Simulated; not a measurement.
# MgI2: one candidate of a structure search, part 2 of 2

Where does this trial cell of MgI2 go when cell and atoms are let free?

DFT PBE, scalar-relativistic, plane waves, PAW. The steps go on from the part before.

### 4 Full relaxation

The end of the coarse run is the new start.

File input.yaml:

```yaml
crystal:
  lattice:
    - [5.6028938704, 0.0, 0.0]
    - [0.0, 5.6028938704, 0.0]
    - [0.0, 0.0, 23.8]
  atoms:
    - { symbol: Mg, position: [0.0, 0.0, 0.2941176471] }
    - { symbol: I, position: [0.0, 0.5, 0.2941176471] }
    - { symbol: I, position: [0.5, 0.0, 0.2941176471] }
  periodic: [true, true, false]
basis:
  ecutwfc: 420
kpoints:
  mp_grid: { grid: [6, 6, 1] }
hamiltonian:
  xc: pbe
scf:
  occupations: { method: gaussian, width: 0.02 }
output:
  forces: true
  stress: true
  eigenvalues: true
  write_density: true
  write_potential: true
  elf: true
  volumetric_format: npy
relax:
  adjacent_minimum: "off"
  f_tol: 0.01
  max_steps: 80
  cell: { stress_2d_tol: 0.02 }
```

The run is started by

```
> dft run input.yaml --threads 1 --pin off --max-ram 2048MiB --backend cpu --events-out ev --progress --plain --runs-dir out
```

Output, cut to the lines that bear on the results:

```text
Warning: RAYON_NUM_THREADS=1 ignored (pool sized by the plan → 1); use --threads N
[...]
Pseudopotentials: kind: paw
Pseudopotential: Mg, paw, valence charge 10, recommended cutoff 420 eV (normal), Mg.paw
Pseudopotential: I, paw, valence charge 17, recommended cutoff 420 eV (normal), I.paw
Functional definition: PBE
[...]
Crystal: 3 atoms, lattice volume = 747.140 Å³
Basis set: ecut = 420 eV, 14627 PW (Γ), exchange–correlation on 80×80×320 points (8 copies of the dense FFT grid, shifted against one another)
Bands: 27, of which v1, the nominal top of the filled ones, is band 22 counted from 1 (21 counted from 0)
Symmetry: 16 space group operations
Space group: P4/mmm (ITA 123), of the structure as read, at distance tolerance 9.1e-5 Å
k-points: 10 of 36
[...]
SCF iter   1: F=—  HF=-16951.604854 eV  |F-HF|=—  |Δ(HF+E_count)|=         —  Δρ=6.32e-4  dr2=9.04e-3  ethr=1.77e-3  ⟨swp⟩=19.3  Hψ=2103  notcnv=0
[...]
WARN: The output density's exchange-correlation potential varies sharply where the density is thin. Do not read a vacuum level from v_tot or v_xc, or from such a field of the output density. On a cell that repeats whose density bears no net charge and no dipole along the vacuum's axis use [...]
--- Forces (eV/Å), atoms counted from 1 ---
  atom   1  Mg     0.00000000    -0.00000000     0.00000000
  atom   2  I      0.00000000     0.00000000     0.00000000
  atom   3  I      0.00000000    -0.00000000     0.00000000
[...]
--- 2D stress c σ (N/m, compression-positive) ---
        0.001100       0.000000       0.000000
        0.000000       0.001100       0.000000
        0.000000       0.000000       0.000000
  P = ½ c Tr σ = 0.0011 N/m
--- Band table (eV; the first three rows and the last of 10) ---
[...]
  ° read free of the cell's end (the report's vacuum.weakly_bound_levels)
--- Relaxed structure (3 steps of the walk, 3 accepted, 1 SCFs on fresh bases) ---
  F+E_penalty+E_count = -16951.60983566 eV   max|allowed force component| = 1.440e-25 eV/Å   (the final SCF, on the basis selected at the relaxed cell)
  cell:  # Å, volume = 752.6835 Å³
    - [5.623642843568355, 1.189192875518166e-34, 0.0]
    - [1.189192875518166e-34, 5.623642843568355, 0.0]
    - [0.0, 0.0, 23.8]
  atoms:
    - { symbol: Mg, position: [-8.951218565816702e-38, -1.7903021904917567e-37, 0.2941176471] }
    - { symbol: I, position: [-3.8491551091062125e-36, 0.49999999999999994, 0.2941176471] }
    - { symbol: I, position: [0.49999999999999994, 8.951517355086212e-38, 0.2941176471] }
```

Wall time 62 s (1 thread of Intel Xeon at 2.60GHz (Ice Lake), shared host); peak memory 0.81 GiB.

The steps of the relaxation:

| step | energy from step 1 (eV/cell) | largest force component (eV/Å) | area (Å²) |
| --- | --- | --- | --- |
| 1 | 0.0000 | 0.0000 | 31.392 |
| 2 | -0.0008 | 0.0000 | 31.517 |
| 3 | -0.0010 | 0.0000 | 31.625 |
| 4 | -0.0010 | 0.0000 | 31.625 |

Step 1 is the start. The plane-wave basis is chosen anew at step 4, where the geometry repeats and the energy can jump.

|  | before | after |
| --- | --- | --- |
| a (Å) | 5.603 | 5.624 |
| b (Å) | 5.603 | 5.624 |
| γ (°) | 90.0 | 90.0 |
| area (Å²/atom) | 10.46 | 10.54 |
| thickness between outermost nuclei (Å) | 0.00 | 0.00 |
| shortest distance (Å) | 2.801 | 2.812 |
| layer group | p4/mmm (No. 61) | p4/mmm (No. 61) |

Density in a lattice plane of the grid's cell (edges 5.62 and 5.62 Å, at 0.294 of the third edge), which holds Mg and I.

Ten even steps from '0' (0.01 e/Å³) to '9' (31.33 e/Å³):
```
531000000013431000000013
000000000001110000000000
000000000000000000000000
000000000000000000000000
000000000000000000000000
000000000000000000000000
000000000000000000000000
110000000000000000000001
431000000000000000000013
542000000000000000000024
431000000000000000000013
110000000000000000000001
000000000000000000000000
000000000000000000000000
000000000000000000000000
000000000000000000000000
000000000000000000000000
000000000001110000000000
531000000013431000000013
962000000024542000000026
```
Columns run along the first of these edges and rows up along the second, over one cell in 24 and 20 even steps from the bottom left corner. Atoms in the plane (fractional): Mg at (1.00, 1.00), I at (1.00, 0.50), I at (0.50, 0.00).

ELF in the same plane.

Ten even steps from '0' (0.00) to '9' (0.79):
```
444105998742224789950144
432014898775557789841023
100013578888888887531000
444321247999999974212344
998642113689998631124689
888874201246764210247888
777898410012221001489877
456789841000000014898765
124789973000000037998742
723689984100000148998632
124789973000000037998742
456789841000000014898765
777898410012221001489877
888874201246764210247888
998642113689998631124689
444321247999999974212344
100013578888888887531000
432014898775557789841023
444105998742224789950144
234205987633733678950243
```
Columns run along the first of these edges and rows up along the second, over one cell in 24 and 20 even steps from the bottom left corner. Atoms in the plane (fractional): Mg at (1.00, 1.00), I at (1.00, 0.50), I at (0.50, 0.00).

Both are smooth fields of the valence electrons: close to the nuclei they are not physical.

Maxima of ELF outside the ion cores: 0.81 beside I, off the lines to its neighbours, 1.4 Å from I; 0.76 on the I–Mg line, 1.3 Å from I.

### 5 Outcome

What follows sums up all 2 parts. Changes of volume or cell count from the first structure of part 1.

| quantity | value |
| --- | --- |
| symmetry at the end (tolerance 0.02 Å) | layer group p4/mmm (No. 61) |
| relaxed cell | a = 5.624 Å, b = 5.624 Å, γ = 90.0° |
| area | 10.54 Å²/atom |
| thickness between outermost nuclei | 0.00 Å |
| energy over the elements | -0.66 eV/atom |
| gap on the mesh | 0.53 eV |

What this shows: The layer group p4/mmm (No. 61) is kept, and the area per atom shrinks by 16.5 % from the first guess. A negative formation energy is needed for stability but isn't enough; other structures and compounds were not set against it here. No finished test with a distortion of lower symmetry is shown, so the end may be a saddle point. Spin-orbit coupling is left out, which matters for the bands of I.
